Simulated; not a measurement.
# MgH2: a test of stability by relaxation, part 2 of 3

This session takes MgH2 and sets out to relax the cell and disturb the structure and relax it again.

DFT PBE+D3(BJ), scalar-relativistic, plane waves, PAW.

### 5 Changing settings: chi_scale 0.1

input.yaml

```yaml
crystal:
  lattice:
    - [0.0, 2.3414883082, 2.3414883082]
    - [2.3414883082, 0.0, 2.3414883082]
    - [2.3414883082, 2.3414883082, 0.0]
  atoms:
    - { symbol: Mg, position: [0.0, 0.0, 0.0] }
    - { symbol: H, position: [0.75, 0.75, 0.75] }
    - { symbol: H, position: [0.25, 0.25, 0.25] }
basis:
  ecutwfc: 420
kpoints:
  mp_grid: { grid: [12, 12, 12] }
hamiltonian:
  xc: pbe
  dispersion: d3bj
scf:
  occupations: { method: gaussian, width: 0.15 }
  initial_density: { chi_scale: 0.1 }
output:
  forces: true
  eigenvalues: true
  stress: true
```

Run with:

```
$ dft run input.yaml --threads 1 --pin off --max-ram 2560MiB --backend cpu --events-out ev --progress --plain --runs-dir out
```

Log (excerpt; [...] marks lines left out):

```text
Warning: RAYON_NUM_THREADS=1 ignored (pool sized by the plan → 1); use --threads N
[...]
Pseudopotentials: kind: paw
Pseudopotential: Mg, paw, valence charge 10, recommended cutoff 420 eV (normal), Mg.paw
Pseudopotential: H, paw, valence charge 1, recommended cutoff 420 eV (normal), H.paw
Functional definition: PBE
[...]
Crystal: 3 atoms, lattice volume = 25.675 Å³
[...]
  atom   2  H      0.00000000    -0.00000000     0.00000000
  atom   3  H     -0.00000000     0.00000000     0.00000000
[...]
--- Stress (GPa, compression-positive) ---
       -0.033575      -0.000000       0.000000
       -0.000000      -0.033575       0.000000
        0.000000       0.000000      -0.033575
  P = ⅓ Tr σ = -0.0336 GPa (-0.336 kbar)
--- Band table (eV; the first three rows and the last of 72) ---
  k-point 0: bands = ["-70.2545", "-36.9979", "-36.9979", "-36.9979", "-4.1426", "7.1355", "15.6489", "15.6489", "15.6489", "18.5296"]
[...]
```

Wall time 1.4 s (1 thread of Arm Neoverse V1, shared host); peak memory 0.25 GiB.

```
    run     ending  energy change  pressure (GPa)  gap (eV)  force (eV/Å)  cycles   time
 step 4  converged              0             0.0      0.00          0.00       6  1.3 s
variant  converged   0.0 meV/atom             0.0      0.00          0.00       6  1.4 s
```

Energy and cycle count are those of the reference, so the change (start) left the result and the number of cycles as they were.

### 6 Breaking the symmetry

All atoms moved at random, sigma 0.25 Å a component, cell strained at random, sigma 0.03. Displacements in the unstrained cell, with the mean shift removed:

```
atom  ux (Å)  uy (Å)  uz (Å)
 Mg1  -0.098   0.238   0.089
  H2   0.093  -0.403  -0.233
  H3   0.005   0.166   0.144
```

Strain (xx, yy, zz, yz, xz, xy; engineering shear): (-0.0072, -0.0189, -0.0065, 0.0054, 0.0647, -0.0183).

### 7 Single point of the disturbed structure

input.yaml

```yaml
crystal:
  lattice:
    - [0.0542643289, 2.3035007885, 2.3325825436]
    - [2.4004099373, -0.0152096466, 2.4020565191]
    - [2.3031836371, 2.2757484638, 0.0820166536]
  atoms:
    - { symbol: Mg, position: [0.0905887666, -0.0525470167, 0.0108763141] }
    - { symbol: H, position: [0.5944168409, 0.8062127791, 0.733367703] }
    - { symbol: H, position: [0.3149943925, 0.2463342375, 0.2557559829] }
basis:
  ecutwfc: 420
kpoints:
  mp_grid: { grid: [12, 12, 12] }
hamiltonian:
  xc: pbe
  dispersion: d3bj
scf:
  occupations: { method: gaussian, width: 0.15 }
output:
  forces: true
  stress: true
  eigenvalues: true
```

Run with:

```
$ dft run input.yaml --threads 1 --pin off --max-ram 2560MiB --backend cpu --events-out ev --progress --plain --runs-dir out
```

Log (excerpt; [...] marks lines left out):

```text
Warning: RAYON_NUM_THREADS=1 ignored (pool sized by the plan → 1); use --threads N
[...]
[... 4 set-up lines as earlier in the session ...]
[...]
Crystal: 3 atoms, lattice volume = 24.818 Å³
[...]
  atom   2  H     -4.56847385     3.77811167     4.35307498
  atom   3  H     -0.14252229    -0.95833020    -0.56513909
[...]
--- Stress (GPa, compression-positive) ---
       24.744089     -13.972131     -21.441849
      -13.972140      15.576940       7.804421
      -21.441845       7.804401      19.387465
  P = ⅓ Tr σ = 19.9028 GPa (199.028 kbar)
--- Band table (eV; the first three rows and the last of 868) ---
  k-point 0: bands = ["-69.8358", "-36.6111", "-36.5783", "-36.5534", "-4.1398", "7.5719", "13.9504", "15.6695", "17.0615", "17.9745"]
[...]
```

Wall time 20 s (1 thread of Arm Neoverse V1, shared host); peak memory 0.54 GiB.

[end of part 2 of 3]
